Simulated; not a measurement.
# C: a listed cell, distorted in several ways

A set of self-consistent runs on C under further strains and shifts, swapped elements, to map its energy surface near the listed cell.

Program: an electronic-structure code. Level of theory: DFT PBEsol, scalar-relativistic, plane waves, PAW. These are calculated values, not measurements.

1 further run of the same task is left out (set aside as unsound or not needed).

## Step 1: The starting structure

The structure is trigonal, space group R-3m (No. 166). The conventional cell has a = 2.460 Å, b = 2.460 Å, c = 33.450 Å, α = 90.00°, β = 90.00°, γ = 120.00°. Around C (site symmetry 3m) lie 3 C at 1.42 Å.

As a file:

```
CELL_PARAMETERS angstrom
1.23000 0.71014 11.15000
-1.23000 0.71014 11.15000
0.00000 -1.42028 11.15000
ATOMIC_POSITIONS crystal
C 0.05000 0.05000 0.05000
C 0.95000 0.95000 0.95000
C 0.28300 0.28300 0.28300
C 0.71700 0.71700 0.71700
```

The structure comes from the Crystallography Open Database.

## Step 2: A distortion that keeps the symmetry

The change: strain xx, yy, zz, yz, xz, xy = +1.7, +1.7, -7.3, +0.0, +0.0, +0.0 %; atoms moved by 0.15 Å root mean square, at most 0.19 Å.

Contents of input.yaml:

```yaml
crystal:
  lattice:
    - [1.2503436513, 0.7218862436, 10.330921]
    - [-1.2503436513, 0.7218862436, 10.330921]
    - [0.0, -1.4437724873, 10.330921]
  atoms:
    - { symbol: C, position: [0.0444327501, 0.0444327501, 0.0444327501] }
    - { symbol: C, position: [0.9555672499, 0.9555672499, 0.9555672499] }
    - { symbol: C, position: [0.2860370562, 0.2860370562, 0.2860370562] }
    - { symbol: C, position: [0.7139629438, 0.7139629438, 0.7139629438] }
basis:
  ecutwfc: 420
kpoints:
  mp_grid: { grid: [21, 21, 21] }
hamiltonian:
  xc: pbesol
scf:
  occupations: { method: gaussian, width: 0.1 }
output:
  forces: true
  stress: true
  eigenvalues: true
```

The run is started by

```sh
dft run input.yaml --threads 1 --pin off --max-ram 1331MiB --backend cpu --events-out ev --progress --plain --runs-dir out
```

What it wrote, shortened:

```text
Warning: RAYON_NUM_THREADS=1 ignored (pool sized by the plan → 1); use --threads N
[...]
Pseudopotentials: kind: paw
Pseudopotential: C, paw, valence charge 4, recommended cutoff 420 eV (normal), C.paw
Functional definition: PBEsol
[...]
Crystal: 4 atoms, lattice volume = 55.949 Å³
Basis set: ecut = 420 eV, 1085 PW (Γ), FFT grids on a1−a3, a2−a3, a3, exchange–correlation on 36×36×144 points (8 copies of the dense FFT grid, shifted against one another)
Bands: 12, of which v1, the nominal top of the filled ones, is band 8 counted from 1 (7 counted from 0)
Symmetry: 12 space group operations
Space group: R-3m (ITA 166), of the structure as read, at distance tolerance 3.8e-5 Å
k-points: 891 of 9261
[...]
SCF iter   1: F=—  HF=-986.452511 eV  |F-HF|=—  |Δ(HF+E_count)|=         —  Δρ=3.26e-3  dr2=1.57e-2  ethr=1.77e-3  ⟨swp⟩=5.8  Hψ=68992  notcnv=0
[...]
SCF iter   7: F=-986.449748 eV  HF=-986.449748 eV  |F-HF|=6.91e-9  |Δ(HF+E_count)|=   4.11e-7  Δρ=6.23e-6  dr2=1.32e-8  ethr=6.25e-10  ⟨swp⟩=7.6  Hψ=57786  notcnv=0
[...]
SCF converged after 7 iterations
Free energy (F): -986.449748 eV
[...]
E sigma→0 (E₀):  -986.449492 eV
Entropy (-TS):   -0.000512 eV (-0.128 meV/atom)
Fermi energy:    2.637127 eV
[...]
--- Forces (eV/Å), atoms counted from 1 ---
  atom   1  C      0.00000000    -0.00000000     1.61941167
  atom   2  C     -0.00000000     0.00000000    -1.61941167
  atom   3  C      0.00000000    -0.00000000     1.18032477
  atom   4  C     -0.00000000     0.00000000    -1.18032477
[...]
--- Stress (GPa, compression-positive) ---
      -12.972144      -0.000000      -0.000000
       -0.000000     -12.972144      -0.000000
       -0.000000      -0.000000       2.861362
  P = ⅓ Tr σ = -7.6943 GPa (-76.943 kbar)
--- Band table (eV; the first three rows and the last of 891) ---
  k-point 0: bands = ["-16.7061", "-16.1949", "-5.6647", "-3.5320", "-0.2808", "-0.2808", "-0.2230", "-0.2230", "6.1237", "8.3312", "10.1888", "10.6875"]
[...]
```

Run time: 65 s. Hardware: 1 thread of an x86-64 CPU, shared host; peak memory 0.77 GiB.

## Step 3: A change within the space group

The change: strain xx, yy, zz, yz, xz, xy = -0.9, -0.9, +0.6, +0.0, +0.0, +0.0 %; atoms moved by 0.03 Å root mean square, at most 0.03 Å.

Contents of input.yaml:

```yaml
crystal:
  lattice:
    - [1.2186588652, 0.7035930238, 11.214447]
    - [-1.2186588652, 0.7035930238, 11.214447]
    - [0.0, -1.4071860477, 11.214447]
  atoms:
    - { symbol: C, position: [0.0492476394, 0.0492476394, 0.0492476394] }
    - { symbol: C, position: [0.9507523606, 0.9507523606, 0.9507523606] }
    - { symbol: C, position: [0.2840211135, 0.2840211135, 0.2840211135] }
    - { symbol: C, position: [0.7159788865, 0.7159788865, 0.7159788865] }
basis:
  ecutwfc: 420
kpoints:
  mp_grid: { grid: [21, 21, 21] }
hamiltonian:
  xc: pbesol
scf:
  occupations: { method: gaussian, width: 0.1 }
output:
  forces: true
  stress: true
  eigenvalues: true
```

The run is started by

```sh
dft run input.yaml --threads 1 --pin off --max-ram 1331MiB --backend cpu --events-out ev --progress --plain --runs-dir out
```

What it wrote, shortened:

```text
Warning: RAYON_NUM_THREADS=1 ignored (pool sized by the plan → 1); use --threads N
[...]
Pseudopotentials: kind: paw
Pseudopotential: C, paw, valence charge 4, recommended cutoff 420 eV (normal), C.paw
Functional definition: PBEsol
[...]
Crystal: 4 atoms, lattice volume = 57.694 Å³
Basis set: ecut = 420 eV, 1093 PW (Γ), FFT grids on a1−a3, a2−a3, a3, exchange–correlation on 36×36×160 points (8 copies of the dense FFT grid, shifted against one another)
Bands: 12, of which v1, the nominal top of the filled ones, is band 8 counted from 1 (7 counted from 0)
Symmetry: 12 space group operations
Space group: R-3m (ITA 166), of the structure as read, at distance tolerance 3.9e-5 Å
k-points: 891 of 9261
[...]
SCF iter   1: F=—  HF=-986.725394 eV  |F-HF|=—  |Δ(HF+E_count)|=         —  Δρ=2.90e-3  dr2=5.31e-3  ethr=1.77e-3  ⟨swp⟩=5.6  Hψ=66827  notcnv=0
[...]
SCF iter   6: F=-986.727901 eV  HF=-986.727901 eV  |F-HF|=7.33e-9  |Δ(HF+E_count)|=   3.90e-7  Δρ=6.18e-6  dr2=1.73e-8  ethr=6.25e-10  ⟨swp⟩=5.8  Hψ=63704  notcnv=0
[...]
SCF converged after 6 iterations
Free energy (F): -986.727901 eV
[...]
E sigma→0 (E₀):  -986.727645 eV
Entropy (-TS):   -0.000512 eV (-0.128 meV/atom)
Fermi energy:    2.582260 eV
[...]
--- Forces (eV/Å), atoms counted from 1 ---
  atom   1  C      0.00000000    -0.00000000     0.05425083
  atom   2  C      0.00000000     0.00000000    -0.05425083
  atom   3  C      0.00000000    -0.00000000     0.00118589
  atom   4  C      0.00000000     0.00000000    -0.00118589
[...]
--- Stress (GPa, compression-positive) ---
        6.848972      -0.000000       0.000000
        0.000000       6.848972       0.000000
        0.000000       0.000000       0.486720
  P = ⅓ Tr σ = 4.7282 GPa (47.282 kbar)
--- Band table (eV; the first three rows and the last of 891) ---
  k-point 0: bands = ["-17.2461", "-17.0790", "-5.8075", "-4.7579", "-0.3913", "-0.3913", "-0.3810", "-0.3810", "5.7178", "7.5558", "8.6622", "11.1201"]
[...]
```

Wall time 56 s (1 thread of an x86-64 CPU, shared host); peak memory 0.79 GiB.

## Step 4: Substitution of an element, cell strained: C → Ge, first probe

Against the listed cell: Ge takes all sites of C, and lengths are scaled by 1.347 as a first guess of the size; strain xx, yy, zz, yz, xz, xy = -0.1, -0.1, -3.1, +0.0, +0.0, +0.0 %; atoms moved by 0.06 Å root mean square, at most 0.08 Å.

Contents of input.yaml:

```yaml
crystal:
  lattice:
    - [1.6562680731, 0.9562468178, 14.5634492632]
    - [-1.6562680731, 0.9562468178, 14.5634492632]
    - [0.0, -1.9124936357, 14.5634492632]
  atoms:
    - { symbol: Ge, position: [0.048925139, 0.048925139, 0.048925139] }
    - { symbol: Ge, position: [0.951074861, 0.951074861, 0.951074861] }
    - { symbol: Ge, position: [0.2852977273, 0.2852977273, 0.2852977273] }
    - { symbol: Ge, position: [0.7147022727, 0.7147022727, 0.7147022727] }
basis:
  ecutwfc: 420
kpoints:
  mp_grid: { grid: [6, 6, 6] }
hamiltonian:
  xc: pbesol
scf:
  occupations: { method: gaussian, width: 0.1 }
output:
  forces: true
  stress: true
  eigenvalues: true
```

The run is started by

```sh
dft run input.yaml --threads 1 --pin off --max-ram 1331MiB --backend cpu --events-out ev --progress --plain --runs-dir out
```

What it wrote, shortened:

```text
Warning: RAYON_NUM_THREADS=1 ignored (pool sized by the plan → 1); use --threads N
[...]
Pseudopotentials: kind: paw
Pseudopotential: Ge, paw, valence charge 14, recommended cutoff 420 eV (normal), Ge.paw
Functional definition: PBEsol
[...]
Crystal: 4 atoms, lattice volume = 138.394 Å³
Basis set: ecut = 420 eV, 2737 PW (Γ), FFT grids on a1−a3, a2−a3, a3, exchange–correlation on 48×48×200 points (8 copies of the dense FFT grid, shifted against one another)
Bands: 34, of which v1, the nominal top of the filled ones, is band 28 counted from 1 (27 counted from 0)
Symmetry: 12 space group operations
Space group: R-3m (ITA 166), of the structure as read, at distance tolerance 5.2e-5 Å
k-points: 32 of 216
[...]
SCF iter   1: F=—  HF=-17000.560472 eV  |F-HF|=—  |Δ(HF+E_count)|=         —  Δρ=4.08e-3  dr2=3.52e-2  ethr=1.77e-3  ⟨swp⟩=6.4  Hψ=4391  notcnv=0
[...]
SCF iter   6: F=-17000.550872 eV  HF=-17000.550872 eV  |F-HF|=1.49e-10  |Δ(HF+E_count)|=   2.63e-6  Δρ=6.44e-6  dr2=7.07e-8  ethr=1.79e-10  ⟨swp⟩=12.0  Hψ=5539  notcnv=0
[...]
SCF converged after 6 iterations
Free energy (F): -17000.550872 eV
[...]
E sigma→0 (E₀):  -17000.547415 eV
Entropy (-TS):   -0.006915 eV (-1.729 meV/atom)
Fermi energy:    3.907878 eV
[...]
--- Forces (eV/Å), atoms counted from 1 ---
  atom   1  Ge     0.00000000    -0.00000000     0.45937798
  atom   2  Ge    -0.00000000     0.00000000    -0.45937798
  atom   3  Ge     0.00000000    -0.00000000     0.54257677
  atom   4  Ge    -0.00000000     0.00000000    -0.54257677
[...]
--- Stress (GPa, compression-positive) ---
       77.811369       0.000000       0.000000
        0.000000      77.811369       0.000000
        0.000000       0.000000      -0.362806
  P = ⅓ Tr σ = 51.7533 GPa (517.533 kbar)
--- Band table (eV; the first three rows and the last of 32) ---
[...]
```

Wall time 10 s (1 thread of an x86-64 CPU, shared host); peak memory 0.44 GiB.

## Step 5: Substitution of an element, cell strained: C → Ge

input.yaml: that of step 4 with these lines changed.

```diff
@@ -13,3 +13,3 @@
 kpoints:
-  mp_grid: { grid: [6, 6, 6] }
+  mp_grid: { grid: [15, 15, 15] }
 hamiltonian:
```

The run is started by

```sh
dft run input.yaml --threads 1 --pin off --max-ram 1331MiB --backend cpu --events-out ev --progress --plain --runs-dir out
```

What it wrote:

```text
Warning: RAYON_NUM_THREADS=1 ignored (pool sized by the plan → 1); use --threads N
basis.fft_grid_basis auto: the FFT boxes are laid along the combinations [[1, 0, -1], [0, 1, -1], [0, 0, 1]] of the cell's own vectors, 3.313, 3.313 and 14.688 Å long. The dense box has 24×24×100 points. Along the cell's own vectors, as sized, it would have 100×100×100, 17.36 times as many. Of the 12 symmetry operations that the crystal satisfies within crystal.symmetry.tolerance (time reversal apart; of a slab, those that keep its plane) the dense box along the cell's own vectors carries 12, and the one as laid loses 8 of those. basis.fft_grid_basis: typed keeps the cell's own vectors: state it where this run's energies or levels are differenced outside the engine with another run's, or held beside a run that keeps those vectors.
Engine: dft, x86_64-unknown-linux-gnu
Pseudopotentials: kind: paw
Pseudopotential: Ge, paw, valence charge 14, recommended cutoff 420 eV (normal), Ge.paw
Functional definition: PBEsol
  exchange = pbesol_x
  correlation = pbesol_c
Crystal: 4 atoms, lattice volume = 138.394 Å³
Basis set: ecut = 420 eV, 2737 PW (Γ), FFT grids on a1−a3, a2−a3, a3, exchange–correlation on 48×48×200 points (8 copies of the dense FFT grid, shifted against one another)
Bands: 34, of which v1, the nominal top of the filled ones, is band 28 counted from 1 (27 counted from 0)
Symmetry: 12 space group operations
Space group: R-3m (ITA 166), of the structure as read, at distance tolerance 5.2e-5 Å
k-points: 344 of 3375
Non-local potential: Ge, projectors of the file, l = 0: 2, l = 1: 2, l = 2: 3, l = 3: 1
PAW form: soft (Blöchl's): semilocal exchange-correlation on the pseudo side does not see the compensation charge
PAW frozen core: Ge, regenerated for the run's functional, and the local potential with it (the file was generated under x = pbe(κ = 0.804, μ = 0.2195149727645171), c = pbe(β = 0.06672455060314922))
PAW one-centre angular grid: Ge, 590 points (default); XC on 64 Gauss nodes
Initial density: superposition of atomic densities (neutral atoms: chi_scale 0, normalization atom), corrected by the library's trained network
Initial wavefunctions: pseudopotential atomic-orbital guess
Functional: x = pbesol(κ = 0.804, μ = 0.12345679012345678), c = pbesol(β = 0.046)
SCF iter   1: F=—  HF=-17000.642771 eV  |F-HF|=—  |Δ(HF+E_count)|=         —  Δρ=3.95e-3  dr2=3.35e-2  ethr=1.77e-3  ⟨swp⟩=6.6  Hψ=48449  notcnv=0
preconditioner: auto → LDOS  [metal: Δε(μ)=0.000 eV  Ē_g=24.283 eV  σ=0.100 eV  W_gap=0.00  n_scr=34 (ndim 8)  ℏωp=23.6 eV  f_vac=0.473  D(μ)=0.20/eV (n_scr^D=2)  β→1.0]
SCF iter   2: F=—  HF=-17000.637051 eV  |F-HF|=—  |Δ(HF+E_count)|=   5.72e-3  Δρ=1.57e-3  dr2=7.62e-3  ethr=5.98e-5  ⟨swp⟩=2.2  Hψ=25660  notcnv=0  defer=512
SCF iter   3: F=—  HF=-17000.634145 eV  |F-HF|=—  |Δ(HF+E_count)|=   2.91e-3  Δρ=5.64e-4  dr2=2.69e-3  ethr=1.36e-5  ⟨swp⟩=2.1  Hψ=21750  notcnv=0  defer=512
SCF iter   4: F=—  HF=-17000.633617 eV  |F-HF|=—  |Δ(HF+E_count)|=   5.28e-4  Δρ=1.53e-4  dr2=1.39e-4  ethr=4.80e-6  ⟨swp⟩=2.9  Hψ=20176  notcnv=0  defer=512
SCF iter   5: F=—  HF=-17000.633625 eV  |F-HF|=—  |Δ(HF+E_count)|=   7.89e-6  Δρ=5.25e-5  dr2=4.78e-6  ethr=2.48e-7  ⟨swp⟩=3.0  Hψ=21359  notcnv=0  defer=512
SCF iter   6: F=—  HF=-17000.633603 eV  |F-HF|=—  |Δ(HF+E_count)|=   2.14e-5  Δρ=1.15e-5  dr2=2.48e-7  ethr=8.53e-9  ⟨swp⟩=2.0  Hψ=21200  notcnv=0  defer=495
SCF iter   7: F=-17000.633603 eV  HF=-17000.633603 eV  |F-HF|=6.98e-10  |Δ(HF+E_count)|=   1.91e-7  Δρ=2.23e-6  dr2=4.93e-9  ethr=1.79e-10  ⟨swp⟩=11.2  Hψ=56412  notcnv=0
SCF 1 converged in 7 iterations: F = -17000.633603 eV  dr2 = 4.93e-9
SCF converged after 7 iterations
Free energy (F): -17000.633603 eV
Harris-Foulkes:  -17000.633603 eV  (|F-HF|=6.98e-10)
Internal energy: -17000.632501 eV  (E = F + TS)
E sigma→0 (E₀):  -17000.633052 eV
Entropy (-TS):   -0.001103 eV (-0.276 meV/atom)
Fermi energy:    3.906094 eV
--- Per-component energies (eV) ---
  E_band       = -901.475937
  E_kinetic    = 484.443194
  E_local      = -28360.258236  (includes V_loc(G=0)·N_el)
  E_nonlocal   = 1697.127560
  E_hartree    = 13405.476376
  E_xc         = -318.310924
  E_vxc        = -282.059328  (∫ρ·V_xc dr)
  E_paw        = -7915.540277  (= ΣΔE_a)
  E_vpaw       = -1251.680752  (= ΣTr[D̂ρ^β])
  E_aug_tail   = 0.001503  (compensation charges beyond the density's cutoff)
  E_ewald      = 4002.756560
  E_core_change = 3.671745  (= ΣΔE_core)
  E_smearing   = -0.001103  (= −TS)
  E_closure    = -0.000000  (closes the sum)
  Σ components = -17000.633603   (vs F -17000.633603, Δ=0.00e0)
--- Forces (eV/Å), atoms counted from 1 ---
  atom   1  Ge     0.00000000    -0.00000000     0.48733795
  atom   2  Ge    -0.00000000     0.00000000    -0.48733795
  atom   3  Ge     0.00000000    -0.00000000     0.54421520
  atom   4  Ge    -0.00000000     0.00000000    -0.54421520
  max |Σ_I F_I| component: 1.85e-17 eV/Å
--- Stress (GPa, compression-positive) ---
       77.667905       0.000000       0.000000
        0.000000      77.667905       0.000000
        0.000000       0.000000      -0.232210
  P = ⅓ Tr σ = 51.7012 GPa (517.012 kbar)
--- Band table (eV; the first three rows and the last of 344) ---
  k-point 0: bands = ["-22.0506", "-22.0502", "-21.8928", "-21.8928", "-21.8928", "-21.8928", "-21.6908", "-21.6908", "-21.6906", "-21.6906", "-21.3376", "-21.3376", "-21.3376", "-21.3376", "-20.9431", "-20.9431", "-20.9430", "-20.9430", "-20.8165", "-20.8162", "-11.4531", "-11.3638", "-1.7537", "-0.9019", "3.7426", "3.7426", "3.7637", "3.7637", "6.0816", "7.5243", "8.1073", "9.1264", "9.1264", "9.1754"]
  k-point 1: bands = ["-22.0544", "-22.0541", "-21.9343", "-21.9343", "-21.9248", "-21.9248", "-21.6935", "-21.6933", "-21.6850", "-21.6849", "-21.2979", "-21.2979", "-21.2901", "-21.2900", "-20.9501", "-20.9500", "-20.9389", "-20.9389", "-20.8163", "-20.8160", "-11.3779", "-11.2890", "-1.6687", "-0.8172", "3.0775", "3.1125", "3.4841", "3.5156", "6.1598", "7.5973", "8.1924", "8.9039", "8.9819", "9.5201"]
  k-point 2: bands = ["-22.0892", "-22.0890", "-22.0260", "-22.0260", "-21.9700", "-21.9699", "-21.7034", "-21.7032", "-21.6704", "-21.6701", "-21.2083", "-21.2083", "-21.1786", "-21.1786", "-20.9696", "-20.9695", "-20.9274", "-20.9273", "-20.8136", "-20.8132", "-11.1518", "-11.0636", "-1.4148", "-0.5649", "1.6173", "1.6682", "2.8869", "2.9287", "6.3942", "7.8148", "8.3197", "8.4121", "8.4698", "10.5385"]
  k-point 343: bands = ["-22.0544", "-22.0541", "-21.9343", "-21.9343", "-21.9248", "-21.9248", "-21.6935", "-21.6933", "-21.6850", "-21.6849", "-21.2979", "-21.2979", "-21.2901", "-21.2900", "-20.9501", "-20.9500", "-20.9389", "-20.9389", "-20.8163", "-20.8160", "-11.3779", "-11.2890", "-1.6686", "-0.8174", "3.0775", "3.1125", "3.4841", "3.5156", "6.2828", "7.0468", "8.9022", "8.9801", "9.4090", "9.5201"]
```

It took 2.5 min on 1 thread of an x86-64 CPU, shared host.

The SCF converged, but the job hit its time limit in the analysis after it, so its record is incomplete and it isn't used below.

## Step 6: Summary of results

| step | case | energy (meV/atom) | pressure (GPa) | largest force (eV/Å) | gap on the mesh (eV) |
| --- | --- | --- | --- | --- | --- |
| 2 | a distortion that keeps the symmetry | +0.0 | -7.7 | 1.62 | 0.00 |
| 3 | a change within the space group | -69.5 | 4.7 | 0.05 | 0.00 |
| 5 | substitution of an element, cell strained: C → Ge | timeout |  |  |  |

Energies are counted from step 2, with the smearing taken to zero. A gap of 0.00 means none on the mesh at this level.

In words: Among the distorted cells of the listed formula and level the largest force, 1.62 eV/Å, comes in step 2, shared by 2 atoms. The distorted cells of the listed formula and level show no gap on the mesh.
